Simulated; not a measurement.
# Te2Mo: B on a Te site, part 2 of 4

What does B on a Te site do to the electrons of Te2Mo (P6_3/mmc host)? The defect is relaxed in a supercell and its densities are compared with the perfect crystal's.

DFT PBE, scalar-relativistic, plane waves, PAW.

**3. Relaxing the defect cell**

Atoms within 3.2 Å of the site are nudged at random by about 0.03 Å, and the nearest get small starting moments, so that symmetry and spin can break.

File input.yaml:

```yaml
crystal:
  lattice:
    - [10.5546, 0.0, 0.0]
    - [-5.2773, 9.140552, 0.0]
    - [0.0, 0.0, 13.9736]
  atoms:
    - { symbol: B, position: [0.112866021, 0.2215428981, 0.6219096358], spin: 0.5 }
    - { symbol: Te, position: [0.111111, 0.555556, 0.621] }
    - { symbol: Te, position: [0.111111, 0.888889, 0.621] }
    - { symbol: Te, position: [0.444444, 0.222222, 0.621] }
    - { symbol: Te, position: [0.444444, 0.555556, 0.621] }
    - { symbol: Te, position: [0.444444, 0.888889, 0.621] }
    - { symbol: Te, position: [0.777778, 0.222222, 0.621] }
    - { symbol: Te, position: [0.777778, 0.555556, 0.621] }
    - { symbol: Te, position: [0.777778, 0.888889, 0.621] }
    - { symbol: Te, position: [0.222222, 0.111111, 0.121] }
    - { symbol: Te, position: [0.222222, 0.444444, 0.121] }
    - { symbol: Te, position: [0.222222, 0.777778, 0.121] }
    - { symbol: Te, position: [0.555556, 0.111111, 0.121] }
    - { symbol: Te, position: [0.555556, 0.444444, 0.121] }
    - { symbol: Te, position: [0.555556, 0.777778, 0.121] }
    - { symbol: Te, position: [0.888889, 0.111111, 0.121] }
    - { symbol: Te, position: [0.888889, 0.444444, 0.121] }
    - { symbol: Te, position: [0.888889, 0.777778, 0.121] }
    - { symbol: Te, position: [0.111111, 0.222222, 0.879] }
    - { symbol: Te, position: [0.111111, 0.555556, 0.879] }
    - { symbol: Te, position: [0.111111, 0.888889, 0.879] }
    - { symbol: Te, position: [0.444444, 0.222222, 0.879] }
    - { symbol: Te, position: [0.444444, 0.555556, 0.879] }
    - { symbol: Te, position: [0.444444, 0.888889, 0.879] }
    - { symbol: Te, position: [0.777778, 0.222222, 0.879] }
    - { symbol: Te, position: [0.777778, 0.555556, 0.879] }
    - { symbol: Te, position: [0.777778, 0.888889, 0.879] }
    - { symbol: Te, position: [0.222222, 0.111111, 0.379] }
    - { symbol: Te, position: [0.222222, 0.444444, 0.379] }
    - { symbol: Te, position: [0.222222, 0.777778, 0.379] }
    - { symbol: Te, position: [0.555556, 0.111111, 0.379] }
    - { symbol: Te, position: [0.555556, 0.444444, 0.379] }
    - { symbol: Te, position: [0.555556, 0.777778, 0.379] }
    - { symbol: Te, position: [0.888889, 0.111111, 0.379] }
    - { symbol: Te, position: [0.888889, 0.444444, 0.379] }
    - { symbol: Te, position: [0.888889, 0.777778, 0.379] }
    - { symbol: Mo, position: [0.111111, 0.222222, 0.25] }
    - { symbol: Mo, position: [0.111111, 0.555556, 0.25] }
    - { symbol: Mo, position: [0.111111, 0.888889, 0.25] }
    - { symbol: Mo, position: [0.444444, 0.222222, 0.25] }
    - { symbol: Mo, position: [0.444444, 0.555556, 0.25] }
    - { symbol: Mo, position: [0.444444, 0.888889, 0.25] }
    - { symbol: Mo, position: [0.777778, 0.222222, 0.25] }
    - { symbol: Mo, position: [0.777778, 0.555556, 0.25] }
    - { symbol: Mo, position: [0.777778, 0.888889, 0.25] }
    - { symbol: Mo, position: [0.2187686804, 0.1079220299, 0.7486365866], spin: 0.5 }
    - { symbol: Mo, position: [0.2248056355, 0.4419297437, 0.7500310811], spin: 0.5 }
    - { symbol: Mo, position: [0.222222, 0.777778, 0.75] }
    - { symbol: Mo, position: [0.555556, 0.111111, 0.75] }
    - { symbol: Mo, position: [0.555556, 0.444444, 0.75] }
    - { symbol: Mo, position: [0.555556, 0.777778, 0.75] }
    - { symbol: Mo, position: [0.8836259231, 0.104561467, 0.7555896572], spin: 0.5 }
    - { symbol: Mo, position: [0.888889, 0.444444, 0.75] }
    - { symbol: Mo, position: [0.888889, 0.777778, 0.75] }
magnetization:
  spin_polarized: true
basis:
  ecutwfc: 420
  fft_grid_basis: typed
kpoints:
  mp_grid: { grid: [3, 3, 1] }
hamiltonian:
  xc: pbe
  pseudopotentials: { kind: paw }
scf:
  occupations: { method: gaussian, width: 0.05 }
output:
  forces: true
  stress: false
  eigenvalues: false
  bader: false
  write_density: false
  volumetric_format: npy
  populations: true
relax:
  adjacent_minimum: "off"
  max_steps: 30
  f_tol: 0.05
```

Command:

```bash
$ dft run input.yaml --threads 8 --pin off --max-ram 16384MiB --backend cpu --events-out ev --progress --plain --runs-dir out
```

Standard output:

```text
settings of this run that can trade accuracy for cost: output.eigenvalues: false. Do not mix this run's numbers with those of runs without the same settings; the input reference describes each key
Warning: RAYON_NUM_THREADS=8 ignored (pool sized by the plan → 8); use --threads N
Engine: dft, x86_64-unknown-linux-gnu
Pseudopotentials: kind: paw
Pseudopotential: B, paw, valence charge 3, recommended cutoff 420 eV (normal), B.paw
Pseudopotential: Te, paw, valence charge 16, recommended cutoff 420 eV (normal), Te.paw
Pseudopotential: Mo, paw, valence charge 14, recommended cutoff 420 eV (normal), Mo.paw
Functional definition: PBE
  parameter kappa = 0.804
  parameter beta = 0.06672455060314922
  exchange = pbe_x(kappa = kappa, mu = beta*pi^2/3)
  correlation = pbe_c(beta = beta)
Crystal: 54 atoms, lattice volume = 1348.101 Å³
Basis set: ecut = 420 eV, 26369 PW (Γ), exchange–correlation on 144×144×192 points (8 copies of the dense FFT grid, shifted against one another)
Bands: 491, of which v1, the nominal top of the filled ones, is band 408 counted from 1 (407 counted from 0)
Symmetry: 1 space group operations
Space group: P1 (ITA 1), of the structure as read, at distance tolerance 1.1e-4 Å
Magnetic group: BNS 1.1 (UNI 1), of the structure as read, at distance tolerance 1.1e-4 Å
k-points: 5 of 9 (time reversal used)
Non-local potential: B, projectors of the file, l = 0: 2, l = 1: 2, l = 2: 1
Non-local potential: Te, projectors of the file, l = 0: 2, l = 1: 2, l = 2: 2, l = 3: 2
Non-local potential: Mo, projectors of the file, l = 0: 3, l = 1: 2, l = 2: 2, l = 3: 1
PAW form: soft (Blöchl's): semilocal exchange-correlation on the pseudo side does not see the compensation charge
PAW one-centre angular grid: B, 110 points (default); XC on 64 Gauss nodes
PAW one-centre angular grid: Te, 590 points (default); XC on 64 Gauss nodes
PAW one-centre angular grid: Mo, 590 points (default); XC on 64 Gauss nodes
Initial density: superposition of atomic densities (chi_scale 0.1, normalization cell)
Starting moments: Σ|m| = 2 μB on 4 of 54 sites
Initial wavefunctions: pseudopotential atomic-orbital guess
Functional: x = pbe(κ = 0.804, μ = 0.2195149727645171), c = pbe(β = 0.06672455060314922)
SCF iter   1: F=—  HF=-333681.904525 eV  |F-HF|=—  |Δ(HF+E_count)|=         —  Δρ=2.45e-2 (↑2.45e-2 ↓2.39e-2)  dr2=4.29e1  dr2_m=3.98e-2  M=0.989 μB ∫|m|=1.739 μB  β_m=0.30  ethr=3.10e-3  ⟨swp⟩=6.0  Hψ=17827  notcnv=0  defer=1
Mixer restart at iter 1: flushing history
preconditioner: auto → Resta (q_TF=auto, 2.509 Å⁻¹)  ε∞=7.0  [insulator: Δε(μ)=0.057 eV  Ē_g=7.410 eV  σ=0.050 eV  W_gap=0.56  n_scr=340 (ndim 8)  ℏωp=18.1 eV  f_vac=0.009  D(μ)=10.77/eV (n_scr^D=40)  ε∞_Penn≈7.0]
spin=Collinear: Resta preconditioning applied to the charge; magnetization (m = ρ↑ − ρ↓) channel mixes plain (no charge-response kernel on spin).
SCF iter   2: F=—  HF=-333674.811611 eV  |F-HF|=—  |Δ(HF+E_count)|=    7.09e0  Δρ=1.36e-2 (↑1.36e-2 ↓1.31e-2)  dr2=1.56e1  dr2_m=2.33e-2  M=1.002 μB ∫|m|=1.722 μB  β_m=0.42  ethr=3.10e-3  ⟨swp⟩=2.0  Hψ=6281  notcnv=0  defer=767
preconditioner: auto → Kerker (q_TF=auto, 2.509 Å⁻¹)  [metal: Δε(μ)=0.041 eV  Ē_g=7.219 eV  σ=0.050 eV  W_gap=0.43  n_scr=340 (ndim 8)  ℏωp=18.1 eV  f_vac=0.009  D(μ)=10.27/eV (n_scr^D=34)]
spin=Collinear: Kerker preconditioning applied to the charge; magnetization (m = ρ↑ − ρ↓) channel mixes plain (no charge-response kernel on spin).
SCF iter   3: F=—  HF=-333672.521075 eV  |F-HF|=—  |Δ(HF+E_count)|=    2.29e0  Δρ=7.92e-3 (↑7.92e-3 ↓7.77e-3)  dr2=9.25e0  dr2_m=9.75e-3  M=1.011 μB ∫|m|=1.661 μB  β_m=0.71  ethr=1.92e-3  ⟨swp⟩=2.0  Hψ=4998  notcnv=0  defer=767
SCF iter   4: F=—  HF=-333671.057739 eV  |F-HF|=—  |Δ(HF+E_count)|=    1.46e0  Δρ=3.21e-3 (↑3.21e-3 ↓3.18e-3)  dr2=2.51e0  dr2_m=2.13e-3  M=1.004 μB ∫|m|=1.526 μB  β_m=0.72  ethr=1.14e-3  ⟨swp⟩=2.0  Hψ=5943  notcnv=0  defer=767
SCF iter   5: F=—  HF=-333670.716746 eV  |F-HF|=—  |Δ(HF+E_count)|=   3.41e-1  Δρ=1.91e-3 (↑1.86e-3 ↓1.91e-3)  dr2=7.04e-1  dr2_m=1.53e-3  M=1.049 μB ∫|m|=1.469 μB  β_m=0.68  ethr=3.08e-4  ⟨swp⟩=2.5  Hψ=6283  notcnv=0  defer=759
SCF iter   6: F=—  HF=-333670.659226 eV  |F-HF|=—  |Δ(HF+E_count)|=   5.75e-2  Δρ=1.17e-3 (↑1.17e-3 ↓1.12e-3)  dr2=1.72e-1  dr2_m=1.40e-3  M=1.061 μB ∫|m|=1.467 μB  β_m=0.77  ethr=8.64e-5  ⟨swp⟩=2.3  Hψ=7037  notcnv=0  defer=759
preconditioner: auto → Resta (q_TF=auto, 2.509 Å⁻¹)  ε∞=7.5  [insulator: Δε(μ)=0.067 eV  Ē_g=7.104 eV  σ=0.050 eV  W_gap=0.64  n_scr=340 (ndim 8)  ℏωp=18.1 eV  f_vac=0.014  D(μ)=5.35/eV (n_scr^D=20)  ε∞_Penn≈7.5]
spin=Collinear: Resta preconditioning applied to the charge; magnetization (m = ρ↑ − ρ↓) channel mixes plain (no charge-response kernel on spin).
SCF iter   7: F=—  HF=-333670.696935 eV  |F-HF|=—  |Δ(HF+E_count)|=         —  Δρ=1.36e-3 (↑1.36e-3 ↓1.25e-3)  dr2=1.99e-1  dr2_m=6.73e-3  M=1.066 μB ∫|m|=1.659 μB  β_m=0.77  ethr=2.11e-5  ⟨swp⟩=2.0  Hψ=6962  notcnv=0  defer=759
SCF iter   8: F=—  HF=-333670.697921 eV  |F-HF|=—  |Δ(HF+E_count)|=   9.86e-4  Δρ=9.25e-4 (↑9.11e-4 ↓9.25e-4)  dr2=7.73e-2  dr2_m=4.40e-3  M=1.037 μB ∫|m|=1.842 μB  β_m=0.73  ethr=2.11e-5  ⟨swp⟩=2.0  Hψ=6675  notcnv=0  defer=759
SCF iter   9: F=—  HF=-333670.701181 eV  |F-HF|=—  |Δ(HF+E_count)|=   3.26e-3  Δρ=7.16e-4 (↑7.16e-4 ↓6.92e-4)  dr2=3.43e-2  dr2_m=3.46e-3  M=1.020 μB ∫|m|=1.940 μB  β_m=0.73  ethr=9.48e-6  ⟨swp⟩=2.0  Hψ=6196  notcnv=0  defer=759
SCF iter  10: F=—  HF=-333670.704885 eV  |F-HF|=—  |Δ(HF+E_count)|=   3.70e-3  Δρ=5.79e-4 (↑5.79e-4 ↓5.12e-4)  dr2=1.65e-2  dr2_m=2.43e-3  M=1.010 μB ∫|m|=2.034 μB  β_m=0.57  ethr=4.21e-6  ⟨swp⟩=2.0  Hψ=6171  notcnv=0  defer=759
SCF iter  11: F=—  HF=-333670.707988 eV  |F-HF|=—  |Δ(HF+E_count)|=   3.10e-3  Δρ=3.49e-4 (↑3.49e-4 ↓3.14e-4)  dr2=2.81e-3  dr2_m=1.12e-3  M=1.003 μB ∫|m|=2.146 μB  β_m=0.77  ethr=2.03e-6  ⟨swp⟩=2.0  Hψ=6819  notcnv=0  defer=759
SCF iter  12: F=—  HF=-333670.711205 eV  |F-HF|=—  |Δ(HF+E_count)|=   3.22e-3  Δρ=2.45e-4 (↑2.37e-4 ↓2.45e-4)  dr2=8.41e-3  dr2_m=7.88e-5  M=1.000 μB ∫|m|=2.287 μB  β_m=0.77  ethr=3.45e-7  ⟨swp⟩=3.0  Hψ=10169  notcnv=0  defer=759
SCF iter  13: F=—  HF=-333670.710753 eV  |F-HF|=—  |Δ(HF+E_count)|=   4.52e-4  Δρ=1.02e-4 (↑9.72e-5 ↓1.02e-4)  dr2=1.35e-3  dr2_m=1.90e-5  M=1.000 μB ∫|m|=2.323 μB  β_m=0.67  ethr=3.45e-7  ⟨swp⟩=2.0  Hψ=6763  notcnv=0  defer=759
SCF iter  14: F=—  HF=-333670.710713 eV  |F-HF|=—  |Δ(HF+E_count)|=   4.01e-5  Δρ=7.41e-5 (↑7.41e-5 ↓6.94e-5)  dr2=6.15e-4  dr2_m=1.35e-5  M=1.000 μB ∫|m|=2.322 μB  β_m=0.56  ethr=1.65e-7  ⟨swp⟩=2.0  Hψ=5959  notcnv=0  defer=759
SCF iter  15: F=—  HF=-333670.710678 eV  |F-HF|=—  |Δ(HF+E_count)|=   3.48e-5  Δρ=4.19e-5 (↑4.12e-5 ↓4.19e-5)  dr2=1.87e-4  dr2_m=7.14e-6  M=1.000 μB ∫|m|=2.319 μB  β_m=0.51  ethr=7.54e-8  ⟨swp⟩=2.0  Hψ=6164  notcnv=0  defer=759
SCF iter  16: F=—  HF=-333670.710676 eV  |F-HF|=—  |Δ(HF+E_count)|=   2.18e-6  Δρ=2.50e-5 (↑2.50e-5 ↓2.27e-5)  dr2=1.36e-5  dr2_m=5.29e-6  M=1.000 μB ∫|m|=2.317 μB  β_m=0.74  ethr=2.29e-8  ⟨swp⟩=2.0  Hψ=6163  notcnv=0  defer=759
SCF iter  17: F=—  HF=-333670.710692 eV  |F-HF|=—  |Δ(HF+E_count)|=   1.67e-5  Δρ=1.62e-5 (↑1.60e-5 ↓1.62e-5)  dr2=8.17e-6  dr2_m=2.58e-6  M=1.000 μB ∫|m|=2.314 μB  β_m=0.87  ethr=1.66e-9  ⟨swp⟩=2.9  Hψ=9365  notcnv=0  defer=759
SCF iter  18: F=—  HF=-333670.710703 eV  |F-HF|=—  |Δ(HF+E_count)|=   1.04e-5  Δρ=1.18e-5 (↑1.18e-5 ↓1.16e-5)  dr2=1.28e-5  dr2_m=8.99e-7  M=1.000 μB ∫|m|=2.313 μB  β_m=0.89  ethr=1.00e-9  ⟨swp⟩=1.0  Hψ=12735  notcnv=0
SCF iter  19: F=-333670.710685 eV  HF=-333670.710710 eV  |F-HF|=2.44e-5  |Δ(HF+E_count)|=   6.82e-6  Δρ=1.30e-5 (↑1.29e-5 ↓1.30e-5)  dr2=2.63e-5  dr2_m=2.57e-7  M=1.000 μB ∫|m|=2.314 μB  ethr=1.00e-9  ⟨swp⟩=3.0  Hψ=10279  notcnv=0
SCF 1 converged in 19 iterations: F = -333670.710685 eV  dr2 = 2.63e-5
relax step   1: F+E_penalty+E_count = -333670.71068525 eV  Δ(F+E_penalty+E_count) = +0.000e0 eV  max|allowed force component| = 3.124e0 eV/Å  Δτ_max = 0.0000 Å  (19 SCF iters, dr2 threshold 6.25e-5 eV, accepted)
[... from here on, the SCF cycles and remarks between the steps are left out ...]
relax step   2: F+E_penalty+E_count = -333671.87720000 eV  Δ(F+E_penalty+E_count) = -1.167e0 eV  max|allowed force component| = 3.781e0 eV/Å  Δτ_max = 0.1950 Å  (13 SCF iters, dr2 threshold 1.00e-4 eV, accepted)
relax step   3: F+E_penalty+E_count = -333672.70576081 eV  Δ(F+E_penalty+E_count) = -8.286e-1 eV  max|allowed force component| = 3.109e0 eV/Å  Δτ_max = 0.1956 Å  (10 SCF iters, dr2 threshold 1.00e-4 eV, accepted)
relax step   4: F+E_penalty+E_count = -333673.24586618 eV  Δ(F+E_penalty+E_count) = -5.401e-1 eV  max|allowed force component| = 2.177e0 eV/Å  Δτ_max = 0.2000 Å  (10 SCF iters, dr2 threshold 1.00e-4 eV, accepted)
relax step   5: F+E_penalty+E_count = -333673.57925617 eV  Δ(F+E_penalty+E_count) = -3.334e-1 eV  max|allowed force component| = 8.193e-1 eV/Å  Δτ_max = 0.1951 Å  (10 SCF iters, dr2 threshold 1.00e-4 eV, accepted)
relax step   6: F+E_penalty+E_count = -333673.68911363 eV  Δ(F+E_penalty+E_count) = -1.099e-1 eV  max|allowed force component| = 3.545e-1 eV/Å  Δτ_max = 0.1980 Å  (10 SCF iters, dr2 threshold 9.51e-5 eV, accepted)
relax step   7: F+E_penalty+E_count = -333673.74593902 eV  Δ(F+E_penalty+E_count) = -5.683e-2 eV  max|allowed force component| = 1.947e-1 eV/Å  Δτ_max = 0.1530 Å  (13 SCF iters, dr2 threshold 1.78e-5 eV, accepted)
relax step   8: F+E_penalty+E_count = -333673.71437925 eV  Δ(F+E_penalty+E_count) = +3.156e-2 eV  max|allowed force component| = 2.756e-1 eV/Å  Δτ_max = 0.1172 Å  (18 SCF iters, dr2 threshold 7.10e-6 eV, rejected (line search))
SCF iter   1: F=—  HF=-333673.817488 eV  |F-HF|=—  |Δ(HF+E_count)|=         —  Δρ=2.60e-3 (↑2.60e-3 ↓2.57e-3)  dr2=3.16e-1  dr2_m=1.52e-3  M=0.526 μB ∫|m|=0.591 μB  β_m=0.30  ethr=3.85e-4  ⟨swp⟩=5.0  Hψ=9156  notcnv=0  defer=755
preconditioner: auto → Kerker (q_TF=auto, 2.509 Å⁻¹)  [metal: Δε(μ)=0.018 eV  Ē_g=7.142 eV  σ=0.050 eV  W_gap=0.19  n_scr=340 (ndim 8)  ℏωp=18.1 eV  f_vac=0.026  D(μ)=13.77/eV (n_scr^D=54)]
spin=Collinear: Kerker preconditioning applied to the charge; magnetization (m = ρ↑ − ρ↓) channel mixes plain (no charge-response kernel on spin).
SCF iter   2: F=—  HF=-333673.797305 eV  |F-HF|=—  |Δ(HF+E_count)|=   2.02e-2  Δρ=1.98e-3 (↑1.98e-3 ↓1.96e-3)  dr2=1.91e-1  dr2_m=8.28e-4  M=0.534 μB ∫|m|=0.600 μB  β_m=0.65  ethr=3.88e-5  ⟨swp⟩=1.3  Hψ=5735  notcnv=0  defer=752
SCF iter   3: F=—  HF=-333673.771922 eV  |F-HF|=—  |Δ(HF+E_count)|=   2.54e-2  Δρ=7.51e-4 (↑7.51e-4 ↓7.50e-4)  dr2=1.01e-1  dr2_m=3.76e-5  M=0.565 μB ∫|m|=0.638 μB  β_m=0.54  ethr=2.34e-5  ⟨swp⟩=2.0  Hψ=6835  notcnv=0  defer=752
SCF iter   4: F=—  HF=-333673.765684 eV  |F-HF|=—  |Δ(HF+E_count)|=   6.24e-3  Δρ=2.21e-4 (↑2.21e-4 ↓2.18e-4)  dr2=1.14e-2  dr2_m=5.84e-5  M=0.584 μB ∫|m|=0.659 μB  β_m=0.74  ethr=1.24e-5  ⟨swp⟩=1.4  Hψ=4942  notcnv=0  defer=752
SCF iter   5: F=—  HF=-333673.765543 eV  |F-HF|=—  |Δ(HF+E_count)|=   1.41e-4  Δρ=1.36e-4 (↑1.36e-4 ↓1.27e-4)  dr2=4.95e-3  dr2_m=2.35e-5  M=0.604 μB ∫|m|=0.684 μB  β_m=0.71  ethr=1.40e-6  ⟨swp⟩=1.2  Hψ=4960  notcnv=0  defer=752
SCF iter   6: F=—  HF=-333673.765334 eV  |F-HF|=—  |Δ(HF+E_count)|=   2.09e-4  Δρ=9.86e-5 (↑9.41e-5 ↓9.86e-5)  dr2=1.53e-3  dr2_m=1.98e-5  M=0.632 μB ∫|m|=0.716 μB  β_m=0.67  ethr=6.08e-7  ⟨swp⟩=2.0  Hψ=5179  notcnv=0  defer=752
SCF iter   7: F=—  HF=-333673.765264 eV  |F-HF|=—  |Δ(HF+E_count)|=   7.05e-5  Δρ=6.16e-5 (↑6.16e-5 ↓6.12e-5)  dr2=4.94e-4  dr2_m=1.22e-5  M=0.643 μB ∫|m|=0.730 μB  β_m=0.68  ethr=1.88e-7  ⟨swp⟩=1.4  Hψ=4948  notcnv=0  defer=752
SCF iter   8: F=—  HF=-333673.765255 eV  |F-HF|=—  |Δ(HF+E_count)|=   8.78e-6  Δρ=3.66e-5 (↑3.38e-5 ↓3.66e-5)  dr2=1.56e-4  dr2_m=6.61e-6  M=0.652 μB ∫|m|=0.741 μB  β_m=0.76  ethr=6.07e-8  ⟨swp⟩=1.7  Hψ=4990  notcnv=0  defer=752
SCF iter   9: F=—  HF=-333673.765268 eV  |F-HF|=—  |Δ(HF+E_count)|=   1.27e-5  Δρ=2.43e-5 (↑1.88e-5 ↓2.43e-5)  dr2=8.65e-5  dr2_m=2.95e-6  M=0.664 μB ∫|m|=0.757 μB  β_m=0.88  ethr=1.91e-8  ⟨swp⟩=2.0  Hψ=7879  notcnv=0  defer=752
SCF iter  10: F=—  HF=-333673.765273 eV  |F-HF|=—  |Δ(HF+E_count)|=   5.12e-6  Δρ=2.01e-5 (↑1.85e-5 ↓2.01e-5)  dr2=6.25e-5  dr2_m=7.69e-7  M=0.672 μB ∫|m|=0.767 μB  β_m=0.83  ethr=1.06e-8  ⟨swp⟩=2.0  Hψ=7815  notcnv=0  defer=752
SCF iter  11: F=—  HF=-333673.765269 eV  |F-HF|=—  |Δ(HF+E_count)|=   4.24e-6  Δρ=1.52e-5 (↑1.42e-5 ↓1.52e-5)  dr2=4.53e-5  dr2_m=1.17e-7  M=0.677 μB ∫|m|=0.774 μB  β_m=0.75  ethr=7.67e-9  ⟨swp⟩=2.0  Hψ=6485  notcnv=0  defer=752
SCF iter  12: F=—  HF=-333673.765268 eV  |F-HF|=—  |Δ(HF+E_count)|=   4.63e-7  Δρ=1.03e-5 (↑1.03e-5 ↓1.02e-5)  dr2=3.28e-5  dr2_m=5.30e-8  M=0.678 μB ∫|m|=0.775 μB  β_m=0.62  ethr=5.56e-9  ⟨swp⟩=2.0  Hψ=5059  notcnv=0  defer=752
SCF iter  13: F=—  HF=-333673.765267 eV  |F-HF|=—  |Δ(HF+E_count)|=   7.33e-7  Δρ=4.93e-6 (↑4.93e-6 ↓4.79e-6)  dr2=1.25e-5  dr2_m=3.78e-9  M=0.680 μB ∫|m|=0.777 μB  β_m=0.81  ethr=4.02e-9  ⟨swp⟩=1.0  Hψ=4910  notcnv=0  defer=752
SCF iter  14: F=—  HF=-333673.765269 eV  |F-HF|=—  |Δ(HF+E_count)|=   1.58e-6  Δρ=5.57e-6 (↑5.57e-6 ↓5.54e-6)  dr2=1.01e-5  dr2_m=7.81e-10  M=0.680 μB ∫|m|=0.777 μB  β_m=0.81  ethr=1.53e-9  ⟨swp⟩=2.0  Hψ=6167  notcnv=0  defer=752
SCF iter  15: F=—  HF=-333673.765269 eV  |F-HF|=—  |Δ(HF+E_count)|=   2.26e-8  Δρ=4.89e-6 (↑4.75e-6 ↓4.89e-6)  dr2=7.56e-6  dr2_m=2.22e-9  M=0.680 μB ∫|m|=0.777 μB  β_m=0.72  ethr=1.24e-9  ⟨swp⟩=2.0  Hψ=6167  notcnv=0  defer=752
SCF iter  16: F=—  HF=-333673.765268 eV  |F-HF|=—  |Δ(HF+E_count)|=   7.37e-7  Δρ=3.43e-6 (↑3.43e-6 ↓3.29e-6)  dr2=3.86e-6  dr2_m=3.00e-9  M=0.680 μB ∫|m|=0.777 μB  β_m=0.63  ethr=9.27e-10  ⟨swp⟩=2.0  Hψ=6167  notcnv=0  defer=752
SCF iter  17: F=—  HF=-333673.765268 eV  |F-HF|=—  |Δ(HF+E_count)|=   2.00e-7  Δρ=2.44e-6 (↑2.44e-6 ↓2.16e-6)  dr2=1.56e-6  dr2_m=1.84e-8  M=0.680 μB ∫|m|=0.777 μB  β_m=0.76  ethr=4.74e-10  ⟨swp⟩=1.2  Hψ=4912  notcnv=0  defer=752
SCF iter  18: F=—  HF=-333673.765268 eV  |F-HF|=—  |Δ(HF+E_count)|=   1.34e-7  Δρ=2.47e-6 (↑2.47e-6 ↓2.10e-6)  dr2=1.08e-6  dr2_m=2.23e-8  M=0.680 μB ∫|m|=0.777 μB  β_m=0.79  ethr=1.92e-10  ⟨swp⟩=2.0  Hψ=5143  notcnv=0  defer=752
SCF iter  19: F=—  HF=-333673.765268 eV  |F-HF|=—  |Δ(HF+E_count)|=   6.69e-8  Δρ=1.90e-6 (↑1.90e-6 ↓1.79e-6)  dr2=7.74e-7  dr2_m=1.85e-8  M=0.680 μB ∫|m|=0.777 μB  β_m=0.80  ethr=1.33e-10  ⟨swp⟩=2.0  Hψ=6168  notcnv=0  defer=752
SCF iter  20: F=—  HF=-333673.765268 eV  |F-HF|=—  |Δ(HF+E_count)|=   5.28e-8  Δρ=1.56e-6 (↑1.27e-6 ↓1.56e-6)  dr2=2.76e-7  dr2_m=6.57e-9  M=0.680 μB ∫|m|=0.777 μB  β_m=0.74  ethr=9.50e-11  ⟨swp⟩=2.0  Hψ=6167  notcnv=0  defer=752
```

Run time: 44 min. Hardware: 8 threads of AMD EPYC 7R43 (Zen 3), shared host.

```csv
step,energy from step 1 (eV),largest force component (eV/Å)
1,0.000,3.124
2,-1.167,3.781
3,-1.995,3.109
4,-2.535,2.177
5,-2.869,0.819
6,-2.978,0.355
7,-3.035,0.195
8,-3.004,0.276
```

The walk ended before the forces met the tolerance; the lowest geometry on it is used below, as a partly relaxed defect.

(Part 2 of 4 ends here.)
